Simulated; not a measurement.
# Sb2Ru (element-swapped structure): how the settings move a single-point run

Aim: see which settings change the result for Sb2Ru (element-swapped structure), by how much, and at what cost.

Method: reference: DFT r2SCAN, plane waves, PAW, scalar-relativistic, no spin polarisation.

1 further run of the same task is left out (it didn't finish).

### Step 1. Starting point

The structure is orthorhombic, space group Pnnm (No. 58). The conventional cell has a = 5.983 Å, b = 6.732 Å, c = 3.234 Å, α = 90.00°, β = 90.00°, γ = 90.00°. Sb (site symmetry m) has 3 Ru at 2.65 to 2.68 Å and 1 Sb at 2.86 Å as nearest neighbours. Ru (site symmetry 2/m) has 6 Sb at 2.65 to 2.68 Å as nearest neighbours.

Structure file:

```xyz
6
Lattice="5.9826 0.0000 0.0000 0.0000 6.7325 0.0000 0.0000 0.0000 3.2342" Properties=species:S:1:pos:R:3 pbc="T T T"
Sb    1.0769    2.4237    0.0000
Sb    4.9058    4.3088    0.0000
Sb    4.0682    0.9425    1.6171
Sb    1.9144    5.7899    1.6171
Ru    0.0000    0.0000    0.0000
Ru    2.9913    3.3662    1.6171
```

### Step 2. Baseline

Contents of input.yaml:

```yaml
crystal:
  lattice:
    - [5.98262698, 0.0, 0.0]
    - [0.0, 6.73247931, 0.0]
    - [0.0, 0.0, 3.23418113]
  atoms:
    - { symbol: Sb, position: [0.18, 0.36, 0.0] }
    - { symbol: Sb, position: [0.82, 0.64, 0.0] }
    - { symbol: Sb, position: [0.68, 0.14, 0.5] }
    - { symbol: Sb, position: [0.32, 0.86, 0.5] }
    - { symbol: Ru, position: [0.0, 0.0, 0.0] }
    - { symbol: Ru, position: [0.5, 0.5, 0.5] }
  symmetry: { tolerance: 0.0003 }
kpoints:
  mp_grid: { grid: [3, 3, 6], shift: [0, 0, 0] }
magnetization:
  spin_polarized: false
scf:
  occupations: { method: fermi_dirac }
hamiltonian:
  pseudopotentials: { kind: paw }
  xc: r2scan
basis:
  ecutwfc: 500
output:
  forces: true
  stress: true
  eigenvalues: true
```

Run with:

```bash
$ dft run input.yaml --threads 1 --pin off --max-ram 2560MiB --backend cpu --events-out ev --progress --plain --runs-dir out
```

### Step 3. Variant: mp_grid.grid [2, 2, 3], preconditioner none

input.yaml, as its differences from that of step 2:

```diff
@@ -14,3 +14,3 @@
 kpoints:
-  mp_grid: { grid: [3, 3, 6], shift: [0, 0, 0] }
+  mp_grid: { grid: [2, 2, 3], shift: [0, 0, 0] }
 magnetization:
@@ -19,2 +19,3 @@
   occupations: { method: fermi_dirac }
+  mixing: { preconditioner: none }
 hamiltonian:
```

### Step 4. Variant: lower_state_search light, xc_grid 2

input.yaml, as its differences from that of step 2:

```diff
@@ -19,2 +19,3 @@
   occupations: { method: fermi_dirac }
+  lower_state_search: light
 hamiltonian:
@@ -24,2 +25,3 @@
   ecutwfc: 500
+  xc_grid: 2
 output:
```

### Step 5. Changed: pseudopotentials.kind nc, accuracy low

input.yaml, as its differences from that of step 2:

```diff
@@ -20,3 +20,3 @@
 hamiltonian:
-  pseudopotentials: { kind: paw }
+  pseudopotentials: { kind: nc }
   xc: r2scan
@@ -28 +28,6 @@
   eigenvalues: true
+  write_density: true
+  write_potential: true
+  elf: true
+  volumetric_format: npy
+accuracy: low
```

What does the calculation give? Wanted: for each run, ending; energy change; pressure; gap; force.

As calculated:

```
                                           run     ending   energy change  pressure (GPa)  gap (eV)  force (eV/Å)  cycles   time
                                     reference  converged               0            -1.2      0.42          0.28       7   16 s
1: mp_grid.grid [2, 2, 3], preconditioner none  converged  -18.3 meV/atom            -1.2      0.61          0.33       7  9.5 s
        2: lower_state_search light, xc_grid 2  converged    0.0 meV/atom            -1.2      0.42          0.28       7   14 s
     3: pseudopotentials.kind nc, accuracy low  converged  not comparable            -3.3      0.45          0.16      10   31 s
```

Times don't compare one to one where runs were asked for different outputs or read a saved state (see the inputs); cycles may leave out searches for a lower state.

Residual by cycle in the longest SCF loop of each run; runs are numbered as in the table. The quantity is the density residual dr2, in eV.

```
cycle  reference   run 1   run 2    run 3
    1     0.0303  0.0701  0.0303     38.2
    2     0.0147   0.247  0.0147     8.92
    3     0.0044  0.0175  0.0044     1.88
    4     1.1e-4  8.5e-4  1.1e-4    0.125
    5     1.7e-5  2.4e-5  1.7e-5   0.0137
    6     1.1e-6  6.7e-7  1.1e-6  0.00169
    7     3.9e-8  4.0e-8  3.9e-8   6.8e-5
    8          -       -       -   8.6e-6
    9          -       -       -   6.7e-7
   10          -       -       -   2.7e-8
```

Of the converged runs whose energies compare with the reference's, «mp_grid.grid [2, 2, 3], preconditioner none» moves the energy most (-18.3 meV/atom) and «lower_state_search light, xc_grid 2» least (0.0 meV/atom). Run 3 ran under the cutoff that the potentials recommend, as the log warns, so basis error is mixed into its values, and swamps them where the cutoff is far short.

The reference is no final answer either: the structure is made up and not relaxed.

**Sources of the measured values.**

Measured structure and gaps of marcasite-type RuSb$_2$

X-ray diffraction on a self-flux single crystal with excess antimony (Ru:Sb = 1:2.3), orthorhombic $Pnnm$, gives $a = 0.5951 \pm 0.0002$ nm, $b = 0.6674 \pm 0.0001$ nm and $c = 0.3179 \pm 0.0001$ nm [1]. Zero-point motion and thermal expansion make a measured cell larger than the static one, by up to a few tenths of a per cent in length, which exceeds the quoted errors.

X-ray photoemission on the same antimony-rich material places the valence band 0.39 eV below the Fermi level, with features assigned to Ru 4$d$ electrons [1]. This is a distance to the Fermi level, not a band gap.

Infrared reflectivity of a self-flux crystal, with light polarized along $c$, gives a phonon-assisted indirect edge at $260 \pm 140$ meV at 10 K [2]. This edge differs from the indirect gap itself by the energy of the phonon absorbed or emitted. The same spectra give a direct gap of about 790 meV, which changes little with temperature [2]. Lattice vibrations, including zero-point motion, probably lower this gap relative to a static crystal.

Electrical transport, quoted from earlier work, gives an activation gap of 293 meV above 280 K [2], within the uncertainty of the optical indirect edge.

Sources

[1] "High Positive MR and Energy Band Structure of RuSb2+" (2020, doi:10.3390/ma13143159)
[2] "Strong electron correlations in FeSb2: An optical investigation and comparison with RuSb2" (2010, arXiv:1012.3322)

Timing: 4 of the runs behind this (inputs of 6 atoms) needed 9.5 to 31 s of wall time each, on one thread of Arm Neoverse V2. The hosts were shared with other jobs. The program was a development build.
